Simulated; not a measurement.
# ErAuO3: one candidate of a structure search

Aim: relax a trial structure of ErAuO3 and see where it ends, then test the end with a random kick.

Method: DFT PBE, scalar-relativistic, plane waves, PAW; 4f electrons in the core of a trivalent norm-conserving potential.

1 further run of the same task is left out (it didn't finish).

## (1) The starting structure

It takes space group Pm-3m (No. 221, cubic). The conventional cell has a = 3.944 Å, b = 3.944 Å, c = 3.944 Å, α = 90.00°, β = 90.00°, γ = 90.00°. Around Er (site symmetry m-3m) lie 6 O at 1.97 Å. Au (site symmetry m-3m) has 12 O at 2.79 Å in its first shell of neighbours. O (site symmetry 4/mmm) is surrounded by 2 Er at 1.97 Å and 4 Au at 2.79 Å.

As a file:

```xyz
5
Lattice="3.9437 0.0000 0.0000 0.0000 3.9437 0.0000 0.0000 0.0000 3.9437" Properties=species:S:1:pos:R:3 pbc="T T T"
Er    1.9718    1.9718    1.9718
Au    0.0000    0.0000    0.0000
O     1.9718    1.9718    0.0000
O     1.9718    0.0000    1.9718
O     0.0000    1.9718    1.9718
```

The cell is invented: species swapped into a database cell of NaMgF3 (Pm-3m, No. 221), with Au on the Na sites, Er on the Mg sites and O on the F sites. The dimensions are guesses.

## (2) Probe: one point on a coarse mesh

The input, input.yaml:

```yaml
crystal:
  lattice:
    - [3.94366636, 0.0, 0.0]
    - [0.0, 3.94366636, 0.0]
    - [0.0, 0.0, 3.94366636]
  atoms:
    - { symbol: Er, position: [0.5, 0.5, 0.5] }
    - { symbol: Au, position: [0.0, 0.0, 0.0] }
    - { symbol: O, position: [0.5, 0.5, 0.0] }
    - { symbol: O, position: [0.5, 0.0, 0.5] }
    - { symbol: O, position: [0.0, 0.5, 0.5] }
basis:
  ecutwfc: 770
kpoints:
  mp_grid: { grid: [4, 4, 4] }
hamiltonian:
  xc: pbe
  pseudopotentials:
    kind: paw
    paw: { Er: "pseudopotentials/pbe/nc/lanthanide_3plus/Er.nc.paw" }
scf:
  occupations: { method: gaussian, width: 0.1 }
  lower_state_search: "off"
output:
  forces: true
  stress: true
  eigenvalues: true
```

Launch:

```console
> dft run input.yaml --threads 1 --pin off --max-ram 2560MiB --backend cpu --events-out ev --progress --plain --runs-dir out
```

The log of the run, cut to the lines that bear on the results:

```text
[...]
SCF converged after 14 iterations
Free energy (F): -16075.349280 eV
[...]
E sigma→0 (E₀):  -16075.327267 eV
Entropy (-TS):   -0.044025 eV (-8.805 meV/atom)
Fermi energy:    11.189757 eV
[...]
--- Forces (eV/Å), atoms counted from 1 ---
  atom   1  Er     0.00000000     0.00000000     0.00000000
  atom   2  Au    -0.00000000     0.00000000    -0.00000000
  atom   3  O      0.00000000    -0.00000000    -0.00000000
  atom   4  O      0.00000000    -0.00000000     0.00000000
  atom   5  O      0.00000000    -0.00000000    -0.00000000
[...]
--- Stress (GPa, compression-positive) ---
       32.874855       0.000000       0.000000
        0.000000      32.874855       0.000000
        0.000000       0.000000      32.874855
  P = ⅓ Tr σ = 32.8749 GPa (328.749 kbar)
--- Band table (eV; the first three rows and the last of 10) ---
[...]
```

It took 3.9 s on 1 thread of Arm Neoverse V1, shared host; peak memory 0.34 GiB.

From the probe: pressure 32.9 GPa, largest force 0.00 eV/Å, gap on this mesh none (metal). A guess like this is first relaxed loosely on the coarse mesh.

## (3) Spin check on a coarse mesh

Edit input.yaml of step 2 so:

```diff
@@ -7,3 +7,3 @@
     - { symbol: Er, position: [0.5, 0.5, 0.5] }
-    - { symbol: Au, position: [0.0, 0.0, 0.0] }
+    - { symbol: Au, position: [0.0, 0.0, 0.0], spin: 1.0 }
     - { symbol: O, position: [0.5, 0.5, 0.0] }
@@ -27 +27,4 @@
   eigenvalues: true
+  populations: true
+magnetization:
+  spin_polarized: true
```

Launch:

```console
> dft run input.yaml --threads 1 --pin off --max-ram 2560MiB --backend cpu --events-out ev --progress --plain --runs-dir out
```

The log of the run, cut to the lines that bear on the results:

```text
[...]
SCF converged after 23 iterations
Magnetization: 1.8294 μB (24.9147 up, 23.0853 down)
Absolute magnetization: 1.9408 μB (∫|ρ↑−ρ↓|, with the PAW one-centre terms)
Spin contamination: 0.0077 ħ² per cell (⟨S²⟩ above its minimum at these occupations)
Per-site moments (μB) at R_I (Å): [(0.05470727800905999, 0.81338118675), (0.3197233452810008, 1.1502947056809731), (0.4623785241442773, 0.81338118675), (0.46237852414427744, 0.81338118675), (0.4623785241442773, 0.81338118675)]
Free energy (F): -16075.391036 eV
[...]
E sigma→0 (E₀):  -16075.372748 eV
Entropy (-TS):   -0.036575 eV (-7.315 meV/atom)
Fermi energy:    11.236869 eV
[...]
--- Forces (eV/Å), atoms counted from 1 ---
  atom   1  Er     0.00000000    -0.00000000    -0.00000000
  atom   2  Au    -0.00000000     0.00000000    -0.00000000
  atom   3  O      0.00000000     0.00000000     0.00000000
  atom   4  O      0.00000000    -0.00000000     0.00000000
  atom   5  O      0.00000000    -0.00000000    -0.00000000
[...]
--- Stress (GPa, compression-positive) ---
       40.157117       0.000000      -0.000000
       -0.000000      40.157117       0.000000
        0.000000      -0.000000      40.157117
  P = ⅓ Tr σ = 40.1571 GPa (401.571 kbar)
--- Band table (eV; the first three rows and the last of 20) ---
[...]
--- Löwdin populations: 5 sites ---
  site symbol       q [e]    m [muB]
     0     Er     10.5188    -0.0248
     1     Au     18.0579     0.2871
     2      O      6.4307     0.5256
     3      O      6.4307     0.5256
     4      O      6.4307     0.5256
  spilling = 0.002734 (of n_electrons = 48.000000)
```

Wall time 13 s (1 thread of Arm Neoverse V1, shared host); peak memory 0.41 GiB.

Per atom:

```tsv
atom	moment in the atom's sphere (μB)	Löwdin electrons
Er1	0.05	10.52
Au2	0.32	18.06
O3	0.46	6.43
O4	0.46	6.43
O5	0.46	6.43
```

The same cell is solved with trial moments on Au. The largest site moment that stays is 0.46 μB and the cell's total 1.83 μB. The workflow keeps spin only above 0.25 μB on a site, so spin is kept from here on.

## (4) Rough relaxation on the coarse mesh

Edit input.yaml of step 3 so:

```diff
@@ -30 +30,6 @@
   spin_polarized: true
+relax:
+  adjacent_minimum: "off"
+  f_tol: 0.04
+  max_steps: 70
+  cell: { stress_tol: 0.4 }
```

Launch:

```console
> dft run input.yaml --threads 1 --pin off --max-ram 2560MiB --backend cpu --events-out ev --progress --plain --runs-dir out
```

The log of the run:

```text
Warning: RAYON_NUM_THREADS=1 ignored (pool sized by the plan → 1); use --threads N
Er: read from a norm-conserving record beside PAW files; such a site has no one-centre terms, and under a hybrid no exact exchange with its core (scaled_semilocal), whatever hamiltonian.pseudopotentials.frozen_core_exchange says
Engine: dft, aarch64-unknown-linux-gnu
Pseudopotentials: kind: paw
Pseudopotential: Er, nc, valence charge 11, recommended cutoff 761.918815 eV (normal), <dir>
Pseudopotential: Au, paw, valence charge 19, recommended cutoff 420 eV (normal), Au.paw
Pseudopotential: O, paw, valence charge 6, recommended cutoff 420 eV (normal), O.paw
Functional definition: PBE
  parameter kappa = 0.804
  parameter beta = 0.06672455060314922
  exchange = pbe_x(kappa = kappa, mu = beta*pi^2/3)
  correlation = pbe_c(beta = beta)
Crystal: 5 atoms, lattice volume = 61.334 Å³
Basis set: ecut = 770 eV, 2945 PW (Γ), exchange–correlation on 72×72×72 points (8 copies of the dense FFT grid, shifted against one another)
Bands: 30, of which v1, the nominal top of the filled ones, is band 24 counted from 1 (23 counted from 0)
Symmetry: 48 space group operations
Space group: Pm-3m (ITA 221), of the structure as read, at distance tolerance 3.9e-5 Å
Magnetic group: BNS 221.92 (UNI 1594), of the structure as read, at distance tolerance 3.9e-5 Å
k-points: 10 of 64
Non-local potential: Er, projectors of the file, l = 0: 2, l = 1: 2, l = 2: 2, l = 3: 1
Non-local potential: Au, projectors of the file, l = 0: 3, l = 1: 2, l = 2: 2, l = 3: 1
Non-local potential: O, projectors of the file, l = 0: 2, l = 1: 2, l = 2: 1
PAW form: soft (Blöchl's): semilocal exchange-correlation on the pseudo side does not see the compensation charge
PAW one-centre angular grid: Au, 590 points (default); XC on 64 Gauss nodes
PAW one-centre angular grid: O, 110 points (default); XC on 64 Gauss nodes
Initial density: superposition of atomic densities (chi_scale 0.1, normalization cell, long waves kept (reshape's long-wave potential 0.00 eV rms))
Starting moments: Σ|m| = 1 μB on 1 of 5 sites
Initial wavefunctions: pseudopotential atomic-orbital guess
Functional: x = pbe(κ = 0.804, μ = 0.2195149727645171), c = pbe(β = 0.06672455060314922)
SCF iter   1: F=—  HF=-16085.658587 eV  |F-HF|=—  |Δ(HF+E_count)|=         —  Δρ=1.07e-1 (↑8.55e-2 ↓1.07e-1)  dr2=4.74e1  dr2_m=2.68e-1  M=2.005 μB ∫|m|=2.010 μB  β_m=1.00  ethr=3.10e-3  ⟨swp⟩=5.5  Hψ=2280  notcnv=0
preconditioner: auto → Kerker (q_TF=auto, 2.619 Å⁻¹)  [metal: Δε(μ)=0.016 eV  Ē_g=14.113 eV  σ=0.100 eV  W_gap=0.09  n_scr=18 (ndim 8)  ℏωp=29.2 eV  f_vac=0.000  D(μ)=10.21/eV (n_scr^D=170)]
spin=Collinear: Kerker preconditioning applied to the charge; magnetization (m = ρ↑ − ρ↓) channel mixes plain (no charge-response kernel on spin).
SCF iter   2: F=—  HF=-16078.870841 eV  |F-HF|=—  |Δ(HF+E_count)|=    6.79e0  Δρ=6.02e-2 (↑6.02e-2 ↓4.97e-2)  dr2=1.97e1  dr2_m=6.07e-2  M=2.028 μB ∫|m|=2.030 μB  β_m=0.30  ethr=3.10e-3  ⟨swp⟩=3.0  Hψ=1312  notcnv=0  defer=18
SCF iter   3: F=—  HF=-16076.719033 eV  |F-HF|=—  |Δ(HF+E_count)|=    2.15e0  Δρ=9.27e-2 (↑5.30e-2 ↓9.27e-2)  dr2=7.56e0  dr2_m=1.24e0  M=0.221 μB ∫|m|=0.255 μB  β_m=0.30  ethr=3.10e-3  ⟨swp⟩=3.4  Hψ=1304  notcnv=0  defer=19
SCF iter   4: F=—  HF=-16077.746040 eV  |F-HF|=—  |Δ(HF+E_count)|=    1.03e0  Δρ=6.31e-2 (↑5.96e-2 ↓6.31e-2)  dr2=1.83e1  dr2_m=8.14e-2  M=1.983 μB ∫|m|=1.986 μB  β_m=1.00  ethr=3.10e-3  ⟨swp⟩=3.0  Hψ=1446  notcnv=0  defer=17
SCF iter   5: F=—  HF=-16075.764560 eV  |F-HF|=—  |Δ(HF+E_count)|=    1.98e0  Δρ=6.38e-2 (↑2.88e-2 ↓6.38e-2)  dr2=2.86e0  dr2_m=9.23e-1  M=0.453 μB ∫|m|=0.505 μB  β_m=0.30  ethr=3.10e-3  ⟨swp⟩=4.0  Hψ=1342  notcnv=0  defer=18
SCF iter   6: F=—  HF=-16075.477485 eV  |F-HF|=—  |Δ(HF+E_count)|=   2.87e-1  Δρ=4.09e-2 (↑2.02e-2 ↓4.09e-2)  dr2=1.13e0  dr2_m=4.01e-1  M=0.510 μB ∫|m|=0.559 μB  β_m=0.30  ethr=3.10e-3  ⟨swp⟩=2.1  Hψ=819  notcnv=0  defer=28
SCF iter   7: F=—  HF=-16075.311938 eV  |F-HF|=—  |Δ(HF+E_count)|=   1.66e-1  Δρ=1.74e-2 (↑1.38e-2 ↓1.74e-2)  dr2=4.37e-2  dr2_m=1.28e-1  M=0.713 μB ∫|m|=0.741 μB  β_m=0.30  ethr=2.35e-3  ⟨swp⟩=2.3  Hψ=791  notcnv=0  defer=25
SCF iter   8: F=—  HF=-16075.339937 eV  |F-HF|=—  |Δ(HF+E_count)|=   2.80e-2  Δρ=1.45e-2 (↑9.20e-3 ↓1.45e-2)  dr2=6.42e-2  dr2_m=7.27e-2  M=0.690 μB ∫|m|=0.719 μB  β_m=0.30  ethr=9.10e-5  ⟨swp⟩=1.8  Hψ=723  notcnv=0  defer=18
SCF iter   9: F=—  HF=-16075.352597 eV  |F-HF|=—  |Δ(HF+E_count)|=   1.27e-2  Δρ=1.39e-2 (↑1.39e-2 ↓6.21e-3)  dr2=5.79e-2  dr2_m=4.72e-2  M=1.041 μB ∫|m|=1.058 μB  β_m=0.30  ethr=9.10e-5  ⟨swp⟩=2.1  Hψ=817  notcnv=0  defer=18
SCF iter  10: F=—  HF=-16075.356486 eV  |F-HF|=—  |Δ(HF+E_count)|=   3.89e-3  Δρ=7.61e-3 (↑7.61e-3 ↓7.15e-3)  dr2=2.99e-3  dr2_m=2.90e-2  M=0.959 μB ∫|m|=0.983 μB  β_m=0.30  ethr=9.10e-5  ⟨swp⟩=1.0  Hψ=680  notcnv=0  defer=18
SCF iter  11: F=—  HF=-16075.383935 eV  |F-HF|=—  |Δ(HF+E_count)|=   2.74e-2  Δρ=2.10e-2 (↑2.10e-2 ↓8.80e-3)  dr2=2.67e-1  dr2_m=8.73e-2  M=1.396 μB ∫|m|=1.414 μB  β_m=1.00  ethr=6.22e-6  ⟨swp⟩=2.5  Hψ=1151  notcnv=0  defer=17
SCF iter  12: F=—  HF=-16075.383032 eV  |F-HF|=—  |Δ(HF+E_count)|=   9.03e-4  Δρ=1.51e-2 (↑1.51e-2 ↓7.90e-3)  dr2=1.77e-1  dr2_m=3.65e-2  M=1.672 μB ∫|m|=1.704 μB  β_m=1.00  ethr=6.22e-6  ⟨swp⟩=2.6  Hψ=1295  notcnv=0  defer=17
SCF iter  13: F=—  HF=-16075.389718 eV  |F-HF|=—  |Δ(HF+E_count)|=   6.69e-3  Δρ=1.48e-2 (↑1.48e-2 ↓9.92e-3)  dr2=1.67e-1  dr2_m=2.59e-2  M=1.905 μB ∫|m|=1.950 μB  β_m=1.00  ethr=6.22e-6  ⟨swp⟩=2.0  Hψ=1059  notcnv=0  defer=17
SCF iter  14: F=—  HF=-16075.448946 eV  |F-HF|=—  |Δ(HF+E_count)|=   5.92e-2  Δρ=1.82e-2 (↑1.82e-2 ↓1.44e-2)  dr2=3.02e-1  dr2_m=1.04e-2  M=2.026 μB ∫|m|=2.087 μB  β_m=1.00  ethr=6.22e-6  ⟨swp⟩=2.3  Hψ=1132  notcnv=0  defer=17
SCF iter  15: F=—  HF=-16075.447159 eV  |F-HF|=—  |Δ(HF+E_count)|=   1.79e-3  Δρ=1.60e-2 (↑1.60e-2 ↓1.35e-2)  dr2=2.43e-1  dr2_m=2.53e-3  M=2.030 μB ∫|m|=2.107 μB  β_m=0.30  ethr=6.22e-6  ⟨swp⟩=2.0  Hψ=917  notcnv=0  defer=17
Mixer restart at iter 15: flushing history
spin-set hold released at iteration 15 (site moments' squared step at or under half its running peak, from the soft ceiling on): the magnetisation degrees of freedom join the quasi-Newton model from the next iteration; the mixer history was flushed
SCF iter  16: F=—  HF=-16075.420495 eV  |F-HF|=—  |Δ(HF+E_count)|=   2.67e-2  Δρ=1.15e-2 (↑1.15e-2 ↓1.06e-2)  dr2=1.11e-1  dr2_m=4.33e-3  M=2.028 μB ∫|m|=2.113 μB  β_m=0.63  ethr=6.22e-6  ⟨swp⟩=2.0  Hψ=1085  notcnv=0  defer=17
SCF iter  17: F=—  HF=-16075.394291 eV  |F-HF|=—  |Δ(HF+E_count)|=   2.62e-2  Δρ=2.61e-3 (↑2.61e-3 ↓2.50e-3)  dr2=2.05e-2  dr2_m=1.02e-4  M=2.003 μB ∫|m|=2.113 μB  β_m=0.60  ethr=6.22e-6  ⟨swp⟩=2.6  Hψ=1368  notcnv=0  defer=21
SCF iter  18: F=—  HF=-16075.390319 eV  |F-HF|=—  |Δ(HF+E_count)|=   3.97e-3  Δρ=2.36e-3 (↑2.36e-3 ↓1.52e-3)  dr2=2.00e-3  dr2_m=1.09e-3  M=1.934 μB ∫|m|=2.058 μB  β_m=0.80  ethr=6.22e-6  ⟨swp⟩=2.0  Hψ=1026  notcnv=0  defer=21
SCF iter  19: F=—  HF=-16075.390778 eV  |F-HF|=—  |Δ(HF+E_count)|=   4.59e-4  Δρ=8.10e-4 (↑8.10e-4 ↓7.81e-4)  dr2=2.65e-4  dr2_m=2.52e-4  M=1.907 μB ∫|m|=2.027 μB  β_m=0.90  ethr=4.17e-6  ⟨swp⟩=1.6  Hψ=737  notcnv=0  defer=22
SCF iter  20: F=—  HF=-16075.391024 eV  |F-HF|=—  |Δ(HF+E_count)|=   2.46e-4  Δρ=7.85e-4 (↑7.85e-4 ↓5.48e-4)  dr2=8.39e-5  dr2_m=1.98e-4  M=1.866 μB ∫|m|=1.984 μB  β_m=0.95  ethr=5.52e-7  ⟨swp⟩=2.0  Hψ=889  notcnv=0  defer=22
SCF iter  21: F=—  HF=-16075.391079 eV  |F-HF|=—  |Δ(HF+E_count)|=   5.49e-5  Δρ=5.33e-4 (↑5.33e-4 ↓3.43e-4)  dr2=8.10e-5  dr2_m=8.14e-5  M=1.844 μB ∫|m|=1.959 μB  β_m=0.98  ethr=1.75e-7  ⟨swp⟩=2.0  Hψ=937  notcnv=0  defer=22
SCF iter  22: F=—  HF=-16075.391036 eV  |F-HF|=—  |Δ(HF+E_count)|=   4.26e-5  Δρ=6.10e-5 (↑6.10e-5 ↓4.97e-5)  dr2=7.30e-6  dr2_m=1.72e-7  M=1.826 μB ∫|m|=1.937 μB  β_m=0.93  ethr=1.69e-7  ⟨swp⟩=2.1  Hψ=980  notcnv=0  defer=22
SCF iter  23: F=—  HF=-16075.391036 eV  |F-HF|=—  |Δ(HF+E_count)|=   6.52e-7  Δρ=4.92e-5 (↑4.92e-5 ↓3.18e-5)  dr2=6.29e-7  dr2_m=7.14e-7  M=1.831 μB ∫|m|=1.942 μB  β_m=0.96  ethr=1.52e-8  ⟨swp⟩=2.2  Hψ=918  notcnv=0  defer=22
SCF iter  24: F=-16075.391036 eV  HF=-16075.391036 eV  |F-HF|=5.79e-9  |Δ(HF+E_count)|=   2.74e-7  Δρ=2.54e-6 (↑2.54e-6 ↓2.18e-6)  dr2=6.75e-9  dr2_m=1.58e-9  M=1.829 μB ∫|m|=1.941 μB  ethr=2.08e-10  ⟨swp⟩=9.5  Hψ=3131  notcnv=0
SCF 1 converged in 24 iterations: F = -16075.391036 eV  dr2 = 6.75e-9
relax step   1: F+E_penalty+E_count = -16075.39103591 eV  Δ(F+E_penalty+E_count) = +0.000e0 eV  max|allowed force component| = 1.380e-28 eV/Å  Δτ_max = 0.0000 Å  P = +40.158 GPa  Ω = 61.334 Å³  (24 SCF iters, dr2 threshold 1.00e-7 eV, accepted)
[... 20 lines left out ...]
relax step   2: F+E_penalty+E_count = -16076.88774957 eV  Δ(F+E_penalty+E_count) = -1.497e0 eV  max|allowed force component| = 1.893e-29 eV/Å  Δτ_max = 0.0000 Å  P = +12.906 GPa  Ω = 70.748 Å³  energy of the carried Pulay correction = -7.290e-4 eV  (10 SCF iters, dr2 threshold 5.00e-7 eV, accepted)
[... 19 lines left out ...]
relax step   3: F+E_penalty+E_count = -16077.18309186 eV  Δ(F+E_penalty+E_count) = -2.953e-1 eV  max|allowed force component| = 6.147e-30 eV/Å  Δτ_max = 0.0000 Å  P = +5.237 GPa  Ω = 76.281 Å³  energy of the carried Pulay correction = -1.111e-3 eV  (11 SCF iters, dr2 threshold 5.00e-7 eV, accepted)
[... 18 lines left out ...]
relax step   4: F+E_penalty+E_count = -16077.26548799 eV  Δ(F+E_penalty+E_count) = -8.240e-2 eV  max|allowed force component| = 9.677e-30 eV/Å  Δτ_max = 0.0000 Å  P = +0.997 GPa  Ω = 80.580 Å³  energy of the carried Pulay correction = -1.388e-3 eV  (10 SCF iters, dr2 threshold 5.00e-7 eV, accepted)
[... 14 lines left out ...]
relax step   5: F+E_penalty+E_count = -16077.26848377 eV  Δ(F+E_penalty+E_count) = -2.996e-3 eV  max|allowed force component| = 6.955e-30 eV/Å  Δτ_max = 0.0000 Å  P = -0.194 GPa  Ω = 81.808 Å³  energy of the carried Pulay correction = -1.464e-3 eV  (7 SCF iters, dr2 threshold 5.00e-7 eV, accepted)
[... 15 lines left out ...]
relax step   6: F+E_penalty+E_count = -16077.27806312 eV  Δ(F+E_penalty+E_count) = -9.579e-3 eV  max|allowed force component| = 4.102e-30 eV/Å  Δτ_max = 0.0000 Å  P = +0.011 GPa  Ω = 81.808 Å³  stress off target by 1.06e-2 GPa  SCF on the basis re-selected at this cell (its energy is not comparable with the rows above)  (9 SCF iters)
basis re-selected at this cell: Δ(F+E_penalty+E_count) = -9.579e-3 eV, ΔP = +0.205 GPa vs the last step (what re-selecting the basis moved, of the pressure what is left beyond the Pulay correction that the steps carried, after the strain that the cell walked since its last selection, with what the two solves' SCF thresholds leave and, on support functions, any second-order correction that the steps lacked; it is no measure of the basis error at this ecutwfc). The dense FFT grid was sized anew with the basis: this SCF ran on 40×40×40 points, the steps before it on 36×36×36, so part of this shift can come from that change (see relax.cell in the input reference). This SCF's stress stands 1.06e-2 GPa from its target on what of the cell is left free (relax.cell.stress_tol is 4.00e-1 GPa) and its largest allowed force component is 4.10e-30 eV/Å (relax.f_tol is 4.00e-2 eV/Å): within both
SCF converged after 9 iterations
Magnetization: 2.0312 μB (25.0156 up, 22.9844 down)
Absolute magnetization: 2.3077 μB (∫|ρ↑−ρ↓|, with the PAW one-centre terms)
Spin contamination: 0.0276 ħ² per cell (⟨S²⟩ above its minimum at these occupations)
Per-site moments (μB) at R_I (Å): [(-0.013772739432341708, 0.8953482120843422), (0.18024778924754675, 1.266213584576179), (0.6073311956526749, 0.8953482120843422), (0.6073311956526763, 0.8953482120843422), (0.6073311956526765, 0.8953482120843422)]
Free energy (F): -16077.278063 eV
Harris-Foulkes:  -16077.278063 eV  (|F-HF|=9.70e-9)
Internal energy: -16077.254189 eV  (E = F + TS)
E sigma→0 (E₀):  -16077.266126 eV
Entropy (-TS):   -0.023874 eV (-4.775 meV/atom)
Fermi energy:    6.882914 eV
--- Per-component energies (eV) ---
  E_band       = -565.438113
  E_kinetic    = 1425.408808
  E_local      = -4053.687772  (includes V_loc(G=0)·N_el)
  E_nonlocal   = 219.518938
  E_hartree    = 1535.064532
  E_xc         = -757.090648
  E_vxc        = -756.821869  (∫ρ·V_xc dr)
  E_paw        = -10181.598394  (= ΣΔE_a)
  E_vpaw       = -469.987176  (= ΣTr[D̂ρ^β])
  E_aug_tail   = 0.000501  (compensation charges beyond the density's cutoff)
  E_ewald      = -4264.870153
  E_smearing   = -0.023874  (= −TS)
  E_closure    = 0.000000  (closes the sum)
  Σ components = -16077.278063   (vs F -16077.278063, Δ=0.00e0)
--- Forces (eV/Å), atoms counted from 1 ---
  atom   1  Er    -0.00000000     0.00000000     0.00000000
  atom   2  Au     0.00000000     0.00000000     0.00000000
  atom   3  O      0.00000000     0.00000000     0.00000000
  atom   4  O      0.00000000     0.00000000     0.00000000
  atom   5  O     -0.00000000    -0.00000000     0.00000000
  max |Σ_I F_I| component: 5.78e-30 eV/Å
--- Stress (GPa, compression-positive) ---
        0.010615      -0.000000      -0.000000
       -0.000000       0.010615       0.000000
       -0.000000       0.000000       0.010615
  P = ⅓ Tr σ = 0.0106 GPa (0.106 kbar)
--- Band table (eV; the first three rows and the last of 20) ---
  k-point 0 ↑: bands = ["-96.3992", "-47.9134", "-47.9134", "-47.9134", "-39.9655", "-14.1311", "-14.1311", "-14.1311", "-10.0777", "-9.7407", "-9.7407", "4.7388", "4.7388", "4.7388", "5.0042", "5.0042", "5.1312", "5.1312", "5.1312", "5.3536", "5.3536", "5.3536", "6.2677", "6.2677", "6.2677", "6.5966", "13.6162", "13.6162", "13.6162", "16.6745"]
[... 3 lines left out ...]
--- Relaxed structure (5 steps of the walk, 5 accepted, 1 SCFs on fresh bases) ---
  F+E_penalty+E_count = -16077.27806312 eV   max|allowed force component| = 4.102e-30 eV/Å   (the final SCF, on the basis selected at the relaxed cell)
  cell:  # Å, volume = 81.8077 Å³
    - [4.341082240408932, -4.574083617919684e-34, 1.8617322795743282e-33]
    - [-1.998152317301757e-33, 4.341082240408932, 6.419766481290786e-35]
    - [5.7777898331617076e-34, 6.419766481290786e-35, 4.341082240408932]
  atoms:
    - { symbol: Er, position: [0.5, 0.5, 0.5] }
    - { symbol: Au, position: [-1.3283399178661505e-33, -3.9068821113706876e-35, 2.6045880742461284e-34] }
    - { symbol: O, position: [0.5, 0.5, -2.6045880742468173e-34] }
    - { symbol: O, position: [0.5, 3.516193900233678e-34, 0.5] }
    - { symbol: O, position: [1.927395174942894e-33, 0.5, 0.5] }
--- Löwdin populations: 5 sites ---
  site symbol       q [e]    m [muB]
     0     Er     10.1962    -0.1252
     1     Au     18.2387     0.1229
     2      O      6.4806     0.6844
     3      O      6.4806     0.6844
     4      O      6.4806     0.6844
  spilling = 0.002566 (of n_electrons = 48.000000)
```

Run time: 46 s. Hardware: 1 thread of Arm Neoverse V1, shared host; peak memory 0.46 GiB.

Relaxation path:

```csv
step,E - E(step 1) (eV/cell),largest force component (eV/Å),pressure (GPa),volume (Å³)
1,0.0000,0.0000,40.16,61.33
2,-1.4967,0.0000,12.91,70.75
3,-1.7921,0.0000,5.24,76.28
4,-1.8745,0.0000,1.00,80.58
5,-1.8774,0.0000,-0.19,81.81
6,-1.8870,0.0000,0.01,81.81
```

Step 1 is the start. Step 6 repeats the geometry before it on a plane-wave basis chosen anew for that cell, so its energy need not be comparable with the rows above.

|  | before | after | change |
| --- | --- | --- | --- |
| a (Å) | 3.944 | 4.341 | +10.1 % |
| b (Å) | 3.944 | 4.341 | +10.1 % |
| c (Å) | 3.944 | 4.341 | +10.1 % |
| volume (Å³/atom) | 12.27 | 16.36 | +33.4 % |
| shortest distance (Å) | 1.972 | 2.171 | +10.1 % |
| space group (0.01 Å) | Pm-3m | Pm-3m | same |

The run keeps the 48 symmetry operations of the start, so it could not have lowered the symmetry.

By site:

```tsv
atom	moment in the atom's sphere (μB)	Löwdin electrons
Er1	-0.01	10.20
Au2	0.18	18.24
O3	0.61	6.48
O4	0.61	6.48
O5	0.61	6.48
```

(Part 1 of 2 ends here.)
